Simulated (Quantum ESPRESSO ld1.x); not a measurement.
# The series with 36 electrons, Kr to Fm⁶⁴⁺, part 3 of 3

What does a rising nuclear charge do to the levels of a fixed set of electrons? The series is run ion by ion, all in [Kr].

ld1.x of Quantum ESPRESSO 7.5; Dirac Kohn-Sham, relativistic LDA (MacDonald-Vosko exchange, VWN5 correlation), spin-unpolarised, spherical densities, point nucleus. Earlier steps stand in the parts before.

### Step 8. Po⁴⁸⁺

Contents of ld1.in:

```fortran
 &input
    zed=84.0,
    iswitch=1,
    rel=2,
    dft='RXC-VWN',
    config='[Kr] 5s0 4d0',
    rel_dist='average',
    verbosity='high',
    lsmall=.true.,
    prefix='ld1',
    max_out_wfc=37,
    file_charge='ld1.rho',
 /
```

The run is started by

```bash
OMP_NUM_THREADS=1 ld1.x < ld1.in > ld1.out
```

What it wrote:

```text
     Program LD1 v.7.5 starts

     --------------------------- All-electron run ----------------------------

     dirac relativistic calculation

     atomic number is 84.00
     dft =RXC-VWN   lsd =0 sic =0 latt =0  beta=0.20 tr2=1.0E-14
     Exchange-correlation= RXC-VWN
                           (   3   2   0   0   0   0   0)
     mesh =2131 r(mesh) = 100.40211 a.u. xmin = -8.00 dx = 0.00800
     1 Ry =  13.60569312 eV, c = 137.03599908

     n l j   nl                  e(Ry)          e(Ha)          e(eV)
     Spin orbit split results
     1 0 0.5 1S 1( 2.00)   -6974.058283379   -3487.029141689 -94886.8968255
     2 0 0.5 2S 1( 2.00)   -1407.264758555    -703.632379278 -19146.8124477
     2 1 0.5 2P 1( 2.00)   -1360.571620299    -680.285810149 -18511.5199376
     2 1 1.5 2P 1( 4.00)   -1182.366347952    -591.183173976 -16086.9136892
     3 0 0.5 3S 1( 2.00)    -471.699578944    -235.849789472  -6417.7997174
     3 1 0.5 3P 1( 2.00)    -451.101879938    -225.550939969  -6137.5537456
     3 1 1.5 3P 1( 4.00)    -409.663789322    -204.831894661  -5573.7598011
     4 0 0.5 4S 1( 2.00)    -221.710902416    -110.855451208  -3016.5305003
     4 1 0.5 4P 1( 2.00)    -212.683886387    -106.341943194  -2893.7116904
     4 1 1.5 4P 1( 4.00)    -199.021954452     -99.510977226  -2707.8316370
     3 2 1.5 3D 1( 4.00)    -376.914919128    -188.457459564  -5128.1887231
     3 2 2.5 3D 1( 6.00)    -368.013350110    -184.006675055  -5007.0767068
     5 0 0.5 5S 1( 0.00)    -128.230256735     -64.115128368  -1744.6615222
     4 2 1.5 4D 1( 0.00)    -185.004095184     -92.502047592  -2517.1089456
     4 2 2.5 4D 1( 0.00)    -182.081270746     -91.040635373  -2477.3418932
     Averaged results
     1 0     1S 1( 2.00)   -6974.058283379   -3487.029141689 -94886.8968255
     2 0     2S 1( 2.00)   -1407.264758555    -703.632379278 -19146.8124477
     2 1     2P 1( 6.00)   -1241.768105401    -620.884052700 -16895.1157720
     3 0     3S 1( 2.00)    -471.699578944    -235.849789472  -6417.7997174
     3 1     3P 1( 6.00)    -423.476486194    -211.738243097  -5761.6911160
     4 0     4S 1( 2.00)    -221.710902416    -110.855451208  -3016.5305003
     4 1     4P 1( 6.00)    -203.575931763    -101.787965882  -2769.7916548
     3 2     3D 1(10.00)    -371.573977717    -185.786988859  -5055.5215133
     5 0     5S 1( 0.00)    -128.230256735     -64.115128368  -1744.6615222
     4 2     4D 1( 0.00)    -183.250400521     -91.625200261  -2493.2487142

     final scf error:  4.1E-16 reached in  24 iterations

     Etot =  -41118.483822 Ry,  -20559.241911 Ha, -559445.472567 eV

     Ekin =   48678.774417 Ry,   24339.387209 Ha,  662308.466326 eV
     Encl =  -97463.307177 Ry,  -48731.653588 Ha,-1326055.848197 eV
     Eh   =    8161.392931 Ry,    4080.696466 Ha,  111041.407677 eV
     Exc  =    -495.343994 Ry,    -247.671997 Ha,   -6739.498372 eV

     normalization and overlap integrals

     s(1S/1S) =  1.000000  <r> =   0.0156  <r2> =    0.0003  r(max) =   0.0095
     s(2S/2S) =  1.000000  <r> =   0.0649  <r2> =    0.0050  r(max) =   0.0558
     s(2P/2P) =  1.000000  <r> =   0.0531  <r2> =    0.0035  r(max) =   0.0411
     s(2P/2P) =  1.000000  <r> =   0.0622  <r2> =    0.0047  r(max) =   0.0487
     s(3S/3S) =  1.000000  <r> =   0.1665  <r2> =    0.0318  r(max) =   0.1552
     s(3P/3P) =  1.000000  <r> =   0.1569  <r2> =    0.0287  r(max) =   0.1445
     s(3P/3P) =  1.000000  <r> =   0.1725  <r2> =    0.0345  r(max) =   0.1603
     s(4S/4S) =  1.000000  <r> =   0.3345  <r2> =    0.1260  r(max) =   0.3293
     s(4P/4P) =  1.000000  <r> =   0.3297  <r2> =    0.1235  r(max) =   0.3241
     s(4P/4P) =  1.000000  <r> =   0.3526  <r2> =    0.1409  r(max) =   0.3483
     s(3D/3D) =  1.000000  <r> =   0.1491  <r2> =    0.0260  r(max) =   0.1241
     s(3D/3D) =  1.000000  <r> =   0.1538  <r2> =    0.0275  r(max) =   0.1281
     s(5S/5S) =  1.000000  <r> =   0.5674  <r2> =    0.3605  r(max) =   0.5858
     s(4D/4D) =  1.000000  <r> =   0.3388  <r2> =    0.1315  r(max) =   0.3319
     s(4D/4D) =  1.000000  <r> =   0.3451  <r2> =    0.1362  r(max) =   0.3373

     LC charge = 35.45435657 + SC charge =  0.54564343 = 36.00000000

     [... 33 lines of zero overlaps and component norms left out above ...]
     ------------------------ End of All-electron run ------------------------
```

It took 0.73 s on 1 thread of Intel Xeon at 2.60GHz, shared host; peak memory 0.11 GiB.

4p3/2 is the highest filled level (-2707.8 eV).

### Step 9. U⁵⁶⁺

Changes to ld1.in since step 8:

```diff
@@ -1,3 +1,3 @@
  &input
-    zed=84.0,
+    zed=92.0,
     iswitch=1,
```

The run is started by

```bash
OMP_NUM_THREADS=1 ld1.x < ld1.in > ld1.out
```

What it wrote:

```text
     Program LD1 v.7.5 starts

     --------------------------- All-electron run ----------------------------

     dirac relativistic calculation

     atomic number is 92.00
     dft =RXC-VWN   lsd =0 sic =0 latt =0  beta=0.20 tr2=1.0E-14
     Exchange-correlation= RXC-VWN
                           (   3   2   0   0   0   0   0)
     mesh =2141 r(mesh) =  99.30654 a.u. xmin = -8.00 dx = 0.00800
     1 Ry =  13.60569312 eV, c = 137.03599908

     n l j   nl                  e(Ry)          e(Ha)          e(eV)
     Spin orbit split results
     1 0 0.5 1S 1( 2.00)   -8678.087968180   -4339.043984090-118071.4017894
     2 0 0.5 2S 1( 2.00)   -1809.567275672    -904.783637836 -24620.4170382
     2 1 0.5 2P 1( 2.00)   -1753.801687056    -876.900843528 -23861.6875527
     2 1 1.5 2P 1( 4.00)   -1476.300662715    -738.150331358 -20086.0937742
     3 0 0.5 3S 1( 2.00)    -619.790753129    -309.895376565  -8432.6827875
     3 1 0.5 3P 1( 2.00)    -595.326415666    -297.663207833  -8099.8285196
     3 1 1.5 3P 1( 4.00)    -529.039025198    -264.519512599  -7197.9426269
     4 0 0.5 4S 1( 2.00)    -295.302885917    -147.651442959  -4017.8004441
     4 1 0.5 4P 1( 2.00)    -284.463709600    -142.231854800  -3870.3259374
     4 1 1.5 4P 1( 4.00)    -262.042488128    -131.021244064  -3565.2696787
     3 2 1.5 3D 1( 4.00)    -491.776807710    -245.888403855  -6690.9643307
     3 2 2.5 3D 1( 6.00)    -478.066680393    -239.033340197  -6504.4285458
     5 0 0.5 5S 1( 0.00)    -171.962352297     -85.981176148  -2339.6669941
     4 2 1.5 4D 1( 0.00)    -245.830946494    -122.915473247  -3344.7004181
     4 2 2.5 4D 1( 0.00)    -241.165714092    -120.582857046  -3281.2266977
     Averaged results
     1 0     1S 1( 2.00)   -8678.087968180   -4339.043984090-118071.4017894
     2 0     2S 1( 2.00)   -1809.567275672    -904.783637836 -24620.4170382
     2 1     2P 1( 6.00)   -1568.801004162    -784.400502081 -21344.6250337
     3 0     3S 1( 2.00)    -619.790753129    -309.895376565  -8432.6827875
     3 1     3P 1( 6.00)    -551.134822021    -275.567411010  -7498.5712578
     4 0     4S 1( 2.00)    -295.302885917    -147.651442959  -4017.8004441
     4 1     4P 1( 6.00)    -269.516228619    -134.758114309  -3666.9550983
     3 2     3D 1(10.00)    -483.550731320    -241.775365660  -6579.0428597
     5 0     5S 1( 0.00)    -171.962352297     -85.981176148  -2339.6669941
     4 2     4D 1( 0.00)    -243.031807053    -121.515903527  -3306.6161859

     final scf error:  1.7E-15 reached in  24 iterations

     Etot =  -51102.100304 Ry,  -25551.050152 Ha, -695279.494672 eV

     Ekin =   63464.706928 Ry,   31732.353464 Ha,  863481.326603 eV
     Encl = -123275.255067 Ry,  -61637.627534 Ha,-1677245.290103 eV
     Eh   =    9248.081908 Ry,    4624.040954 Ha,  125826.564412 eV
     Exc  =    -539.634072 Ry,    -269.817036 Ha,   -7342.095584 eV

     normalization and overlap integrals

     s(1S/1S) =  1.000000  <r> =   0.0137  <r2> =    0.0003  r(max) =   0.0081
     s(2S/2S) =  1.000000  <r> =   0.0567  <r2> =    0.0039  r(max) =   0.0485
     s(2P/2P) =  1.000000  <r> =   0.0459  <r2> =    0.0027  r(max) =   0.0355
     s(2P/2P) =  1.000000  <r> =   0.0561  <r2> =    0.0038  r(max) =   0.0437
     s(3S/3S) =  1.000000  <r> =   0.1457  <r2> =    0.0244  r(max) =   0.1362
     s(3P/3P) =  1.000000  <r> =   0.1367  <r2> =    0.0219  r(max) =   0.1267
     s(3P/3P) =  1.000000  <r> =   0.1539  <r2> =    0.0275  r(max) =   0.1429
     s(4S/4S) =  1.000000  <r> =   0.2914  <r2> =    0.0958  r(max) =   0.2889
     s(4P/4P) =  1.000000  <r> =   0.2862  <r2> =    0.0932  r(max) =   0.2820
     s(4P/4P) =  1.000000  <r> =   0.3111  <r2> =    0.1098  r(max) =   0.3104
     s(3D/3D) =  1.000000  <r> =   0.1323  <r2> =    0.0204  r(max) =   0.1106
     s(3D/3D) =  1.000000  <r> =   0.1374  <r2> =    0.0219  r(max) =   0.1142
     s(5S/5S) =  1.000000  <r> =   0.4926  <r2> =    0.2719  r(max) =   0.5098
     s(4D/4D) =  1.000000  <r> =   0.2968  <r2> =    0.1010  r(max) =   0.2912
     s(4D/4D) =  1.000000  <r> =   0.3036  <r2> =    0.1055  r(max) =   0.2983

     LC charge = 35.32192969 + SC charge =  0.67807031 = 36.00000000

     [... 33 lines of zero overlaps and component norms left out above ...]
     ------------------------ End of All-electron run ------------------------
```

It took 0.69 s on 1 thread of Intel Xeon at 2.60GHz, shared host; peak memory 0.11 GiB.

The top filled level is 4p3/2, -3565.3 eV.

### Step 10. Fm⁶⁴⁺

Changes to ld1.in since step 9:

```diff
@@ -1,3 +1,3 @@
  &input
-    zed=92.0,
+    zed=100.0,
     iswitch=1,
```

The run is started by

```bash
OMP_NUM_THREADS=1 ld1.x < ld1.in > ld1.out
```

What it wrote:

```text
     Program LD1 v.7.5 starts

     --------------------------- All-electron run ----------------------------

     dirac relativistic calculation

     atomic number is100.00
     dft =RXC-VWN   lsd =0 sic =0 latt =0  beta=0.20 tr2=1.0E-14
     Exchange-correlation= RXC-VWN
                           (   3   2   0   0   0   0   0)
     mesh =2153 r(mesh) = 100.56757 a.u. xmin = -8.00 dx = 0.00800
     1 Ry =  13.60569312 eV, c = 137.03599908

     n l j   nl                  e(Ry)          e(Ha)          e(eV)
     Spin orbit split results
     1 0 0.5 1S 1( 2.00)  -10681.395422407   -5340.697711204-145327.7882426
     2 0 0.5 2S 1( 2.00)   -2295.475833426   -1147.737916713 -31231.5397608
     2 1 0.5 2P 1( 2.00)   -2228.369355311   -1114.184677656 -30318.5096131
     2 1 1.5 2P 1( 4.00)   -1804.635239784    -902.317619892 -24553.3132714
     3 0 0.5 3S 1( 2.00)    -796.968213851    -398.484106926 -10843.3049464
     3 1 0.5 3P 1( 2.00)    -767.920104763    -383.960052382 -10448.0852884
     3 1 1.5 3P 1( 4.00)    -664.435720958    -332.217860479  -9040.1085193
     4 0 0.5 4S 1( 2.00)    -382.599113970    -191.299556985  -5205.5261338
     4 1 0.5 4P 1( 2.00)    -369.658308617    -184.829154308  -5029.4575074
     4 1 1.5 4P 1( 4.00)    -334.004491810    -167.002245905  -4544.3626173
     3 2 1.5 3D 1( 4.00)    -622.490484618    -311.245242309  -8469.4145057
     3 2 2.5 3D 1( 6.00)    -602.201968270    -301.100984135  -8193.3751783
     5 0 0.5 5S 1( 0.00)    -223.566817572    -111.783408786  -3041.7815124
     4 2 1.5 4D 1( 0.00)    -315.535715882    -157.767857941  -4293.0821196
     4 2 2.5 4D 1( 0.00)    -308.434391135    -154.217195568  -4196.4636744
     Averaged results
     1 0     1S 1( 2.00)  -10681.395422407   -5340.697711204-145327.7882426
     2 0     2S 1( 2.00)   -2295.475833426   -1147.737916713 -31231.5397608
     2 1     2P 1( 6.00)   -1945.879944960    -972.939972480 -26475.0453853
     3 0     3S 1( 2.00)    -796.968213851    -398.484106926 -10843.3049464
     3 1     3P 1( 6.00)    -698.930515560    -349.465257780  -9509.4341090
     4 0     4S 1( 2.00)    -382.599113970    -191.299556985  -5205.5261338
     4 1     4P 1( 6.00)    -345.889097412    -172.944548706  -4706.0609140
     3 2     3D 1(10.00)    -610.317374809    -305.158687405  -8303.7909093
     5 0     5S 1( 0.00)    -223.566817572    -111.783408786  -3041.7815124
     4 2     4D 1( 0.00)    -311.274921034    -155.637460517  -4235.1110525

     final scf error:  3.0E-15 reached in  24 iterations

     Etot =  -62643.178373 Ry,  -31321.589187 Ha, -852303.861197 eV

     Ekin =   82727.881241 Ry,   41363.940620 Ha, 1125570.164876 eV
     Encl = -155197.110852 Ry,  -77598.555426 Ha,-2111564.263832 eV
     Eh   =   10405.883862 Ry,    5202.941931 Ha,  141579.262497 eV
     Exc  =    -579.832624 Ry,    -289.916312 Ha,   -7889.024738 eV

     normalization and overlap integrals

     s(1S/1S) =  1.000000  <r> =   0.0120  <r2> =    0.0002  r(max) =   0.0069
     s(2S/2S) =  1.000000  <r> =   0.0496  <r2> =    0.0030  r(max) =   0.0425
     s(2P/2P) =  1.000000  <r> =   0.0397  <r2> =    0.0020  r(max) =   0.0304
     s(2P/2P) =  1.000000  <r> =   0.0510  <r2> =    0.0032  r(max) =   0.0396
     s(3S/3S) =  1.000000  <r> =   0.1280  <r2> =    0.0189  r(max) =   0.1204
     s(3P/3P) =  1.000000  <r> =   0.1195  <r2> =    0.0168  r(max) =   0.1111
     s(3P/3P) =  1.000000  <r> =   0.1386  <r2> =    0.0223  r(max) =   0.1294
     s(4S/4S) =  1.000000  <r> =   0.2559  <r2> =    0.0740  r(max) =   0.2533
     s(4P/4P) =  1.000000  <r> =   0.2505  <r2> =    0.0715  r(max) =   0.2473
     s(4P/4P) =  1.000000  <r> =   0.2780  <r2> =    0.0877  r(max) =   0.2766
     s(3D/3D) =  1.000000  <r> =   0.1186  <r2> =    0.0164  r(max) =   0.0993
     s(3D/3D) =  1.000000  <r> =   0.1240  <r2> =    0.0178  r(max) =   0.1034
     s(5S/5S) =  1.000000  <r> =   0.4323  <r2> =    0.2096  r(max) =   0.4470
     s(4D/4D) =  1.000000  <r> =   0.2637  <r2> =    0.0798  r(max) =   0.2595
     s(4D/4D) =  1.000000  <r> =   0.2709  <r2> =    0.0841  r(max) =   0.2679

     LC charge = 35.16885009 + SC charge =  0.83114991 = 36.00000000

     [... 33 lines of zero overlaps and component norms left out above ...]
     ------------------------ End of All-electron run ------------------------
```

It took 0.73 s on 1 thread of Intel Xeon at 2.60GHz, shared host; peak memory 0.11 GiB.

Highest occupied level: 4p3/2 at -4544.4 eV.

### Step 11. What came out

This closing draws on all 3 parts.

```
  ion  E (hartree)  ε(3d3/2) (eV)  ε(3d5/2) (eV)  ε(4s1/2) (eV)  ε(4p1/2) (eV)  ε(4p3/2) (eV)  <r>(4p3/2) (bohr)
   Kr    -2784.199        -82.509        -81.206        -23.167         -9.832         -9.182              1.961
 Ru⁸⁺     -4505.32        -411.67        -407.30        -201.37        -172.04        -167.89              1.038
Te¹⁶⁺     -6686.93        -950.30        -939.35        -505.47        -459.76        -447.15             0.7413
Nd²⁴⁺     -9349.30        -1690.2        -1667.1        -932.69        -869.82        -840.45             0.5807
Er³²⁺    -12520.90        -2631.5        -2588.1        -1487.7        -1406.6        -1347.5             0.4780
Os⁴⁰⁺    -16240.14        -3776.4        -3701.6        -2178.5        -2077.6        -1969.3             0.4061
Po⁴⁸⁺    -20559.24        -5128.2        -5007.1        -3016.5        -2893.7        -2707.8             0.3526
 U⁵⁶⁺    -25551.05        -6691.0        -6504.4        -4017.8        -3870.3        -3565.3             0.3111
Fm⁶⁴⁺    -31321.59        -8469.4        -8193.4        -5205.5        -5029.5        -4544.4             0.2780
```

**Reading.** Between Kr and Fm⁶⁴⁺, 4p3/2 binds 495 times more strongly and its mean radius falls by a factor 7.06. The order of these tabulated levels, which need not hold every outer shell, does not change along the series. The configuration is held, so it need not be the ground state of every ion.
